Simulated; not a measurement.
# CrC5: a trial structure relaxed

The task: take a trial cell of CrC5 to zero force and stress.

Program: an electronic-structure code. Level of theory: DFT PBE, scalar-relativistic, plane waves, PAW. These are calculated values, not measurements.

### Step 1. The starting structure

Symmetry: F-43m, No. 216, cubic system. Conventional cell: a = 6.569 Å, b = 6.569 Å, c = 6.569 Å, α = 90.00°, β = 90.00°, γ = 90.00°. Cr (site symmetry -43m) has 16 C at 2.73 to 2.84 Å as nearest neighbours. C (site symmetry 3m) is surrounded by 9 C at 2.31 to 2.72 Å and 3 Cr at 2.73 Å. C (site symmetry -43m) is surrounded by 12 C at 2.72 Å and 4 Cr at 2.84 Å.

Coordinates:

```
Cr C
1.0
     0.00000    3.28463    3.28463
     3.28463    0.00000    3.28463
     3.28463    3.28463    0.00000
Cr C
1 5
Cartesian
  0.0000 0.0000 0.0000
  4.1005 2.4687 4.1005
  2.4687 2.4687 2.4687
  4.9269 4.9269 4.9269
  2.4687 4.1005 4.1005
  4.1005 4.1005 2.4687
```

Recipe of the guess: species swapped into a database cell of LuCu5 (F-43m, No. 216), with Cr on the Lu sites and C on the Cu sites. Its size is a rough estimate.

### Step 2. Probe: one point on a coarse mesh

Contents of input.yaml:

```yaml
crystal:
  lattice:
    - [0.0, 3.28463308, 3.28463308]
    - [3.28463308, 0.0, 3.28463308]
    - [3.28463308, 3.28463308, 0.0]
  atoms:
    - { symbol: Cr, position: [0.0, 0.0, 0.0], spin: 3.0 }
    - { symbol: C, position: [0.3758018, 0.87259459, 0.3758018] }
    - { symbol: C, position: [0.3758018, 0.3758018, 0.3758018] }
    - { symbol: C, position: [0.75, 0.75, 0.75] }
    - { symbol: C, position: [0.87259459, 0.3758018, 0.3758018] }
    - { symbol: C, position: [0.3758018, 0.3758018, 0.87259459] }
basis:
  ecutwfc: 420
kpoints:
  mp_grid: { grid: [4, 4, 4] }
hamiltonian:
  xc: pbe
scf:
  occupations: { method: gaussian, width: 0.1 }
  lower_state_search: "off"
output:
  forces: true
  stress: true
  eigenvalues: true
  populations: true
magnetization:
  spin_polarized: true
```

Command:

```sh
> dft run input.yaml --threads 1 --pin off --max-ram 2560MiB --backend cpu --events-out ev --progress --plain --runs-dir out
```

The log of the run, shortened:

```text
Warning: RAYON_NUM_THREADS=1 ignored (pool sized by the plan → 1); use --threads N
[...]
Pseudopotentials: kind: paw
Pseudopotential: Cr, paw, valence charge 14, recommended cutoff 420 eV (normal), Cr.paw
Pseudopotential: C, paw, valence charge 4, recommended cutoff 420 eV (normal), C.paw
Functional definition: PBE
[...]
Crystal: 6 atoms, lattice volume = 70.875 Å³
Basis set: ecut = 420 eV, 1411 PW (Γ), exchange–correlation on 64×64×64 points (8 copies of the dense FFT grid, shifted against one another)
Bands: 25, of which v1, the nominal top of the filled ones, is band 17 counted from 1 (16 counted from 0)
Symmetry: 24 space group operations
Space group: F-43m (ITA 216), of the structure as read, at distance tolerance 4.1e-5 Å
[...]
  atom   3  C      0.27410349     0.27410349     0.27410349
  atom   4  C      0.00000000    -0.00000000     0.00000000
  atom   5  C      0.27410349    -0.27410349    -0.27410349
  atom   6  C     -0.27410349    -0.27410349     0.27410349
[...]
--- Stress (GPa, compression-positive) ---
      -31.442151       0.000000       0.000000
        0.000000     -31.442151       0.000000
       -0.000000       0.000000     -31.442151
  P = ⅓ Tr σ = -31.4422 GPa (-314.422 kbar)
--- Band table (eV; the first three rows and the last of 16) ---
[... band rows left out ...]
[...]
--- Löwdin populations: 6 sites ---
  site symbol       q [e]    m [muB]
     0     Cr     13.0333     3.3334
     1      C      4.1712    -0.1526
     2      C      4.1712    -0.1526
     3      C      4.1647    -0.4685
     4      C      4.1712    -0.1526
     5      C      4.1712    -0.1526
  spilling = 0.003452 (of n_electrons = 34.000000)
```

Wall time 4.8 s (1 thread of Arm Neoverse V1, shared host); peak memory 0.3 GiB.

By site:

```csv
atom,moment in the atom's sphere (μB),Löwdin electrons
Cr1,3.11,13.03
C2,-0.12,4.17
C3,-0.12,4.17
C4,-0.40,4.16
C5,-0.12,4.17
C6,-0.12,4.17
```

The probe gives pressure -31.4 GPa, largest force 0.47 eV/Å, gap on this mesh none (metal). A cheap, loose relaxation comes first.

### Step 3. Coarse relaxation

Edit input.yaml of step 2 so:

```diff
@@ -28 +28,6 @@
   spin_polarized: true
+relax:
+  adjacent_minimum: "off"
+  f_tol: 0.04
+  max_steps: 70
+  cell: { stress_tol: 0.4 }
```

Command:

```sh
> dft run input.yaml --threads 1 --pin off --max-ram 2560MiB --backend cpu --events-out ev --progress --plain --runs-dir out
```

The log of the run:

```text
Warning: RAYON_NUM_THREADS=1 ignored (pool sized by the plan → 1); use --threads N
Engine: dft, aarch64-unknown-linux-gnu
[... 4 set-up lines as earlier in the session ...]
  parameter kappa = 0.804
  parameter beta = 0.06672455060314922
  exchange = pbe_x(kappa = kappa, mu = beta*pi^2/3)
  correlation = pbe_c(beta = beta)
Crystal: 6 atoms, lattice volume = 70.875 Å³
Basis set: ecut = 420 eV, 1411 PW (Γ), exchange–correlation on 64×64×64 points (8 copies of the dense FFT grid, shifted against one another)
Bands: 25, of which v1, the nominal top of the filled ones, is band 17 counted from 1 (16 counted from 0)
[... 2 set-up lines as earlier in the session ...]
Magnetic group: BNS 216.74 (UNI 1576), of the structure as read, at distance tolerance 4.1e-5 Å
k-points: 8 of 64 (time reversal used)
Non-local potential: Cr, projectors of the file, l = 0: 3, l = 1: 2, l = 2: 3, l = 3: 1
Non-local potential: C, projectors of the file, l = 0: 2, l = 1: 2, l = 2: 1
PAW form: soft (Blöchl's): semilocal exchange-correlation on the pseudo side does not see the compensation charge
PAW one-centre angular grid: Cr, 590 points (default); XC on 64 Gauss nodes
PAW one-centre angular grid: C, 110 points (default); XC on 64 Gauss nodes
Initial density: superposition of atomic densities (chi_scale 0.1, normalization cell, long waves kept (reshape's long-wave potential 0.01 eV rms))
Starting moments: Σ|m| = 3 μB on 1 of 6 sites
Initial wavefunctions: pseudopotential atomic-orbital guess
Functional: x = pbe(κ = 0.804, μ = 0.2195149727645171), c = pbe(β = 0.06672455060314922)
SCF iter   1: F=—  HF=-4609.654406 eV  |F-HF|=—  |Δ(HF+E_count)|=         —  Δρ=9.62e-2 (↑9.62e-2 ↓4.17e-2)  dr2=1.87e1  dr2_m=5.87e-1  M=1.668 μB ∫|m|=2.334 μB  β_m=0.30  ethr=3.10e-3  ⟨swp⟩=4.1  Hψ=1342  notcnv=0
preconditioner: auto → Kerker (q_TF=auto, 2.414 Å⁻¹)  [metal: Δε(μ)=0.017 eV  Ē_g=6.842 eV  σ=0.100 eV  W_gap=0.09  n_scr=14 (ndim 8)  ℏωp=22.5 eV  f_vac=0.000  D(μ)=7.31/eV (n_scr^D=112)]
spin=Collinear: Kerker preconditioning applied to the charge; magnetization (m = ρ↑ − ρ↓) channel mixes plain (no charge-response kernel on spin).
SCF iter   2: F=—  HF=-4610.619071 eV  |F-HF|=—  |Δ(HF+E_count)|=   9.65e-1  Δρ=1.17e-1 (↑1.17e-1 ↓6.04e-2)  dr2=2.83e1  dr2_m=5.71e-1  M=2.767 μB ∫|m|=3.439 μB  β_m=0.30  ethr=3.10e-3  ⟨swp⟩=2.6  Hψ=928  notcnv=0  defer=26
SCF iter   3: F=—  HF=-4608.751054 eV  |F-HF|=—  |Δ(HF+E_count)|=    1.87e0  Δρ=1.86e-2 (↑1.86e-2 ↓1.45e-2)  dr2=2.21e-1  dr2_m=1.14e-1  M=2.411 μB ∫|m|=3.596 μB  β_m=0.30  ethr=3.10e-3  ⟨swp⟩=2.4  Hψ=983  notcnv=0  defer=21
Mixer restart at iter 3: flushing history
spin-set hold released at iteration 3 (the charge has settled, or the pull on large starting moments outlasts its swing): the magnetisation degrees of freedom join the quasi-Newton model from the next iteration; the mixer history was flushed
SCF iter   4: F=—  HF=-4608.744565 eV  |F-HF|=—  |Δ(HF+E_count)|=   6.49e-3  Δρ=1.33e-2 (↑1.03e-2 ↓1.33e-2)  dr2=1.73e-1  dr2_m=5.20e-2  M=2.289 μB ∫|m|=3.673 μB  β_m=0.54  ethr=6.51e-4  ⟨swp⟩=2.0  Hψ=587  notcnv=0  defer=28
SCF iter   5: F=—  HF=-4608.771865 eV  |F-HF|=—  |Δ(HF+E_count)|=   2.73e-2  Δρ=2.71e-2 (↑2.71e-2 ↓6.12e-3)  dr2=4.92e-1  dr2_m=1.54e-1  M=2.493 μB ∫|m|=3.986 μB  β_m=0.35  ethr=5.09e-4  ⟨swp⟩=2.0  Hψ=520  notcnv=0  defer=28  recentre
SCF iter   6: F=—  HF=-4608.761253 eV  |F-HF|=—  |Δ(HF+E_count)|=   1.06e-2  Δρ=1.24e-2 (↑1.24e-2 ↓6.66e-3)  dr2=5.56e-2  dr2_m=5.08e-2  M=2.386 μB ∫|m|=4.006 μB  β_m=0.86  ethr=5.09e-4  ⟨swp⟩=2.0  Hψ=541  notcnv=0  defer=28
SCF iter   7: F=—  HF=-4608.790096 eV  |F-HF|=—  |Δ(HF+E_count)|=   2.88e-2  Δρ=6.25e-3 (↑6.25e-3 ↓5.17e-3)  dr2=1.34e-1  dr2_m=3.03e-3  M=2.375 μB ∫|m|=4.397 μB  β_m=0.64  ethr=1.64e-4  ⟨swp⟩=2.1  Hψ=648  notcnv=0  defer=28
SCF iter   8: F=—  HF=-4608.778645 eV  |F-HF|=—  |Δ(HF+E_count)|=   1.15e-2  Δρ=1.52e-3 (↑7.41e-4 ↓1.52e-3)  dr2=1.35e-3  dr2_m=7.48e-4  M=2.320 μB ∫|m|=4.353 μB  β_m=0.62  ethr=1.64e-4  ⟨swp⟩=1.6  Hψ=498  notcnv=0  defer=30
SCF iter   9: F=—  HF=-4608.779011 eV  |F-HF|=—  |Δ(HF+E_count)|=   3.66e-4  Δρ=1.04e-3 (↑1.04e-3 ↓8.37e-4)  dr2=8.14e-4  dr2_m=4.38e-4  M=2.296 μB ∫|m|=4.324 μB  β_m=0.81  ethr=3.97e-6  ⟨swp⟩=1.8  Hψ=468  notcnv=0  defer=30
SCF iter  10: F=—  HF=-4608.779549 eV  |F-HF|=—  |Δ(HF+E_count)|=   5.39e-4  Δρ=7.93e-4 (↑7.93e-4 ↓3.83e-4)  dr2=4.99e-4  dr2_m=1.68e-4  M=2.284 μB ∫|m|=4.344 μB  β_m=0.90  ethr=2.39e-6  ⟨swp⟩=2.0  Hψ=535  notcnv=0  defer=30
SCF iter  11: F=—  HF=-4608.779621 eV  |F-HF|=—  |Δ(HF+E_count)|=   7.12e-5  Δρ=5.87e-4 (↑5.87e-4 ↓2.27e-4)  dr2=4.36e-4  dr2_m=5.79e-5  M=2.282 μB ∫|m|=4.351 μB  β_m=0.95  ethr=1.47e-6  ⟨swp⟩=1.5  Hψ=402  notcnv=0  defer=30
SCF iter  12: F=—  HF=-4608.779611 eV  |F-HF|=—  |Δ(HF+E_count)|=   9.53e-6  Δρ=4.57e-5 (↑2.85e-5 ↓4.57e-5)  dr2=1.93e-6  dr2_m=7.10e-7  M=2.274 μB ∫|m|=4.350 μB  β_m=0.98  ethr=1.28e-6  ⟨swp⟩=1.5  Hψ=391  notcnv=0  defer=30
SCF iter  13: F=—  HF=-4608.779611 eV  |F-HF|=—  |Δ(HF+E_count)|=   2.80e-7  Δρ=1.20e-5 (↑1.20e-5 ↓6.53e-6)  dr2=3.04e-7  dr2_m=1.61e-8  M=2.274 μB ∫|m|=4.349 μB  β_m=0.99  ethr=5.67e-9  ⟨swp⟩=2.2  Hψ=573  notcnv=0  defer=30
iter 14 did not close the SCF: its close was put off until two iterations running show no level that it waits for move by more than its bar (scf_convergence_deferred on its scf_iter line)
SCF iter  14: F=-4608.779611 eV  HF=-4608.779611 eV  |F-HF|=6.61e-9  |Δ(HF+E_count)|=   3.77e-9  Δρ=2.20e-6 (↑2.20e-6 ↓7.53e-7)  dr2=6.91e-9  dr2_m=6.00e-10  M=2.274 μB ∫|m|=4.349 μB  β_m=0.96  ethr=2.94e-10  ⟨swp⟩=7.0  Hψ=1265  notcnv=0
iter 15 did not close the SCF: its close was put off until two iterations running show no level that it waits for move by more than its bar (scf_convergence_deferred on its scf_iter line)
SCF iter  15: F=-4608.779611 eV  HF=-4608.779611 eV  |F-HF|=1.06e-10  |Δ(HF+E_count)|=  1.13e-10  Δρ=1.82e-7 (↑1.82e-7 ↓1.77e-7)  dr2=1.63e-10  dr2_m=3.41e-12  M=2.274 μB ∫|m|=4.349 μB  β_m=0.98  ethr=2.03e-11  ⟨swp⟩=1.0  Hψ=852  notcnv=0
SCF iter  16: F=-4608.779611 eV  HF=-4608.779611 eV  |F-HF|=1.55e-10  |Δ(HF+E_count)|=  1.36e-11  Δρ=3.36e-7 (↑3.36e-7 ↓8.49e-8)  dr2=1.62e-10  dr2_m=1.28e-11  M=2.274 μB ∫|m|=4.349 μB  ethr=1.00e-12  ⟨swp⟩=1.0  Hψ=884  notcnv=0
SCF 1 converged in 16 iterations: F = -4608.779611 eV  dr2 = 1.62e-10
relax step   1: F+E_penalty+E_count = -4608.77961141 eV  Δ(F+E_penalty+E_count) = +0.000e0 eV  max|allowed force component| = 2.741e-1 eV/Å  Δτ_max = 0.0000 Å  P = -31.442 GPa  Ω = 70.875 Å³  (16 SCF iters, dr2 threshold 1.00e-7 eV, accepted)
[... from here on, the SCF cycles and remarks between the steps are left out ...]
relax step   2: F+E_penalty+E_count = -4610.77667255 eV  Δ(F+E_penalty+E_count) = -1.997e0 eV  max|allowed force component| = 6.214e-1 eV/Å  Δτ_max = 0.0157 Å  P = -30.228 GPa  Ω = 61.004 Å³  energy of the carried Pulay correction = +2.083e-2 eV  (11 SCF iters, dr2 threshold 6.00e-7 eV, accepted)
relax step   3: F+E_penalty+E_count = -4612.80431893 eV  Δ(F+E_penalty+E_count) = -2.028e0 eV  max|allowed force component| = 1.394e0 eV/Å  Δτ_max = 0.0796 Å  P = -20.764 GPa  Ω = 52.097 Å³  energy of the carried Pulay correction = +4.250e-2 eV  (11 SCF iters, dr2 threshold 6.00e-7 eV, accepted)
relax step   4: F+E_penalty+E_count = -4615.07084113 eV  Δ(F+E_penalty+E_count) = -2.267e0 eV  max|allowed force component| = 3.733e-1 eV/Å  Δτ_max = 0.1881 Å  P = +7.374 GPa  Ω = 44.029 Å³  energy of the carried Pulay correction = +6.504e-2 eV  (18 SCF iters, dr2 threshold 6.00e-7 eV, accepted)
relax step   5: F+E_penalty+E_count = -4615.14306657 eV  Δ(F+E_penalty+E_count) = -7.223e-2 eV  max|allowed force component| = 1.848e-1 eV/Å  Δτ_max = 0.0178 Å  P = +4.495 GPa  Ω = 45.284 Å³  energy of the carried Pulay correction = +6.133e-2 eV  (10 SCF iters, dr2 threshold 6.00e-7 eV, accepted)
relax step   6: F+E_penalty+E_count = -4615.17398577 eV  Δ(F+E_penalty+E_count) = -3.092e-2 eV  max|allowed force component| = 2.672e-2 eV/Å  Δτ_max = 0.0169 Å  P = +0.800 GPa  Ω = 46.786 Å³  energy of the carried Pulay correction = +5.699e-2 eV  (11 SCF iters, dr2 threshold 6.00e-7 eV, accepted)
relax step   7: F+E_penalty+E_count = -4615.17410129 eV  Δ(F+E_penalty+E_count) = -1.155e-4 eV  max|allowed force component| = 1.408e-2 eV/Å  Δτ_max = 0.0028 Å  P = -0.097 GPa  Ω = 47.129 Å³  energy of the carried Pulay correction = +5.602e-2 eV  (9 SCF iters, dr2 threshold 6.00e-7 eV, accepted)
relax step   8: F+E_penalty+E_count = -4615.15730150 eV  Δ(F+E_penalty+E_count) = +1.680e-2 eV  max|allowed force component| = 1.547e-2 eV/Å  Δτ_max = 0.0000 Å  P = -0.553 GPa  Ω = 47.129 Å³  stress off target by 5.53e-1 GPa  SCF on the basis re-selected at this cell (its energy is not comparable with the rows above)  (8 SCF iters)
relax step   9: F+E_penalty+E_count = -4615.15808449 eV  Δ(F+E_penalty+E_count) = -7.830e-4 eV  max|allowed force component| = 9.254e-4 eV/Å  Δτ_max = 0.0005 Å  P = +0.015 GPa  Ω = 46.971 Å³  energy of the carried Pulay correction = +5.360e-4 eV  (8 SCF iters, dr2 threshold 6.00e-7 eV, accepted)
relax step  10: F+E_penalty+E_count = -4615.15772881 eV  Δ(F+E_penalty+E_count) = +3.557e-4 eV  max|allowed force component| = 1.029e-3 eV/Å  Δτ_max = 0.0000 Å  P = -0.001 GPa  Ω = 46.971 Å³  stress off target by 1.44e-3 GPa  SCF on the basis re-selected at this cell (its energy is not comparable with the rows above)  (5 SCF iters)
basis re-selected at this cell: Δ(F+E_penalty+E_count) = +3.557e-4 eV, ΔP = -0.016 GPa vs the last step (what re-selecting the basis moved, of the pressure what is left beyond the Pulay correction that the steps carried, after the strain that the cell walked since its last selection, with what the two solves' SCF thresholds leave and, on support functions, any second-order correction that the steps lacked; it is no measure of the basis error at this ecutwfc). This SCF's stress stands 1.44e-3 GPa from its target on what of the cell is left free (relax.cell.stress_tol is 4.00e-1 GPa) and its largest allowed force component is 1.03e-3 eV/Å (relax.f_tol is 4.00e-2 eV/Å): within both
SCF converged after 5 iterations
Magnetization: 1.1541 μB (17.5770 up, 16.4230 down)
Absolute magnetization: 2.3938 μB (∫|ρ↑−ρ↓|, with the PAW one-centre terms)
Spin contamination: 0.3164 ħ² per cell (⟨S²⟩ above its minimum at these occupations)
Per-site moments (μB) at R_I (Å): [(1.6452273288095778, 1.0068994634531117), (-0.06717570954091333, 0.6417081599012905), (-0.06717570954091337, 0.6417081599012905), (-0.13862508855601383, 0.965916347671566), (-0.06717570954091333, 0.6417081599012905), (-0.06717570954091331, 0.6417081599012905)]
Free energy (F): -4615.157729 eV
Harris-Foulkes:  -4615.157729 eV  (|F-HF|=1.02e-10)
Internal energy: -4615.144835 eV  (E = F + TS)
E sigma→0 (E₀):  -4615.151282 eV
Entropy (-TS):   -0.012894 eV (-2.149 meV/atom)
Fermi energy:    12.533719 eV
--- Per-component energies (eV) ---
  E_band       = -152.639517
  E_kinetic    = 766.992785
  E_local      = -1869.137151  (includes V_loc(G=0)·N_el)
  E_nonlocal   = 217.883277
  E_hartree    = 733.149538
  E_xc         = -375.106227
  E_vxc        = -469.564013  (∫ρ·V_xc dr)
  E_paw        = -1685.647035  (= ΣΔE_a)
  E_vpaw       = -265.115344  (= ΣTr[D̂ρ^β])
  E_aug_tail   = 0.000440  (compensation charges beyond the density's cutoff)
  E_ewald      = -2403.280462
  E_smearing   = -0.012894  (= −TS)
  E_closure    = -0.000000  (closes the sum)
  Σ components = -4615.157729   (vs F -4615.157729, Δ=0.00e0)
--- Forces (eV/Å), atoms counted from 1 ---
  atom   1  Cr     0.00000000     0.00000000    -0.00000000
  atom   2  C      0.00102921    -0.00102921     0.00102921
  atom   3  C     -0.00102921    -0.00102921    -0.00102921
  atom   4  C      0.00000000     0.00000000     0.00000000
  atom   5  C     -0.00102921     0.00102921     0.00102921
  atom   6  C      0.00102921     0.00102921    -0.00102921
  max |Σ_I F_I| component: 9.74e-17 eV/Å
--- Stress (GPa, compression-positive) ---
       -0.001437       0.000000       0.000000
        0.000000      -0.001437       0.000000
        0.000000       0.000000      -0.001437
  P = ⅓ Tr σ = -0.0014 GPa (-0.014 kbar)
--- Band table (eV; the first three rows and the last of 16) ---
  k-point 0 ↑: bands = ["-60.5140", "-31.8392", "-31.8392", "-31.8392", "-8.8382", "1.3244", "3.3368", "3.3368", "3.3368", "6.9387", "7.0566", "7.0566", "7.0566", "7.8699", "7.8699", "13.2196", "13.2196", "13.2196", "13.7605", "13.7605", "13.7605", "13.9898", "13.9898", "21.1288", "21.1288"]
  k-point 1 ↑: bands = ["-60.5139", "-31.8427", "-31.8397", "-31.8397", "-8.6262", "0.0396", "2.8825", "2.8825", "3.5074", "6.4353", "7.6139", "7.6139", "8.7304", "8.7304", "10.2544", "11.5938", "12.0901", "12.0901", "13.3052", "13.3052", "14.2833", "14.9028", "14.9028", "19.7241", "19.7241"]
  k-point 2 ↑: bands = ["-60.5138", "-31.8461", "-31.8402", "-31.8402", "-8.3902", "-0.8580", "2.5390", "2.5390", "3.1211", "7.7955", "7.9781", "7.9781", "10.0952", "10.0952", "10.5145", "11.7186", "11.7186", "12.2979", "12.2979", "12.3596", "13.7767", "14.8957", "14.8957", "18.7347", "19.0652"]
  k-point 7 ↓: bands = ["-58.6657", "-30.0312", "-30.0309", "-30.0288", "-8.3528", "-0.5557", "0.7820", "1.4575", "6.0560", "6.7805", "6.8124", "7.7953", "9.7127", "11.5413", "12.0043", "12.0620", "12.1351", "13.4641", "13.7079", "14.6331", "14.8314", "14.9252", "15.0605", "18.2026", "18.8599"]
--- Relaxed structure (8 steps of the walk, 8 accepted, 2 SCFs on fresh bases) ---
  F+E_penalty+E_count = -4615.15772881 eV   max|allowed force component| = 1.029e-3 eV/Å   (the final SCF, on the basis selected at the relaxed cell)
  cell:  # Å, volume = 46.9706 Å³
    - [-3.5899243495911646e-34, 2.863729657667166, 2.863729657667166]
    - [2.863729657667166, 2.1882589401388424e-33, 2.863729657667166]
    - [2.863729657667166, 2.863729657667166, -4.071955787073226e-34]
  atoms:
    - { symbol: Cr, position: [2.7738703120416504e-17, 2.953765651829376e-17, 3.3413383334209725e-17] }
    - { symbol: C, position: [0.4039700721634881, 0.7880897835095358, 0.403970072163488] }
    - { symbol: C, position: [0.4039700721634881, 0.4039700721634881, 0.403970072163488] }
    - { symbol: C, position: [0.7500000000000001, 0.7500000000000001, 0.7500000000000001] }
    - { symbol: C, position: [0.7880897835095358, 0.4039700721634881, 0.403970072163488] }
    - { symbol: C, position: [0.4039700721634881, 0.4039700721634881, 0.7880897835095358] }
--- Löwdin populations: 6 sites ---
  site symbol       q [e]    m [muB]
     0     Cr     13.1759     1.7831
     1      C      4.1066    -0.1220
     2      C      4.1066    -0.1220
     3      C      4.1803    -0.1501
     4      C      4.1066    -0.1220
     5      C      4.1066    -0.1220
  spilling = 0.006391 (of n_electrons = 34.000000)
```

Run time: 42 s. Hardware: 1 thread of Arm Neoverse V1, shared host; peak memory 0.34 GiB.

Step by step:

```
step  energy from step 1 (eV/cell)  largest force component (eV/Å)  pressure (GPa)  volume (Å³)
   1                        0.0000                          0.2741          -31.44        70.87
   2                       -1.9971                          0.6214          -30.23        61.00
   3                       -4.0247                          1.3938          -20.76        52.10
   4                       -6.2912                          0.3733            7.37        44.03
   5                       -6.3635                          0.1848            4.50        45.28
   6                       -6.3944                          0.0267            0.80        46.79
   7                       -6.3945                          0.0141           -0.10        47.13
   8                       -6.3777                          0.0155           -0.55        47.13
   9                       -6.3785                          0.0009            0.01        46.97
  10                       -6.3781                          0.0010            0.00        46.97
```

Step 1 is the start. Steps 8, 10 each repeat the geometry before them on a plane-wave basis chosen anew, so the energy can jump there without any move.

Lengths and angles in the start's conventional setting:

|  | before | after | change |
| --- | --- | --- | --- |
| a (Å) | 6.569 | 5.727 | -12.8 % |
| b (Å) | 6.569 | 5.727 | -12.8 % |
| c (Å) | 6.569 | 5.727 | -12.8 % |
| volume (Å³/atom) | 11.81 | 7.83 | -33.7 % |
| shortest distance (Å) | 2.308 | 1.556 | -32.6 % |
| space group (0.01 Å) | F-43m | F-43m | same |

Forces and stress were held to the start's 24 operations: a distortion of lower symmetry was not tested.

By site:

```csv
atom,moment in the atom's sphere (μB),Löwdin electrons
Cr1,1.65,13.18
C2,-0.07,4.11
C3,-0.07,4.11
C4,-0.14,4.18
C5,-0.07,4.11
C6,-0.07,4.11
```

The Löwdin counts miss 0.22 of the 34 electrons, which the atomic orbitals do not span, so they are no charges.

(Part 1 of 2 ends here.)
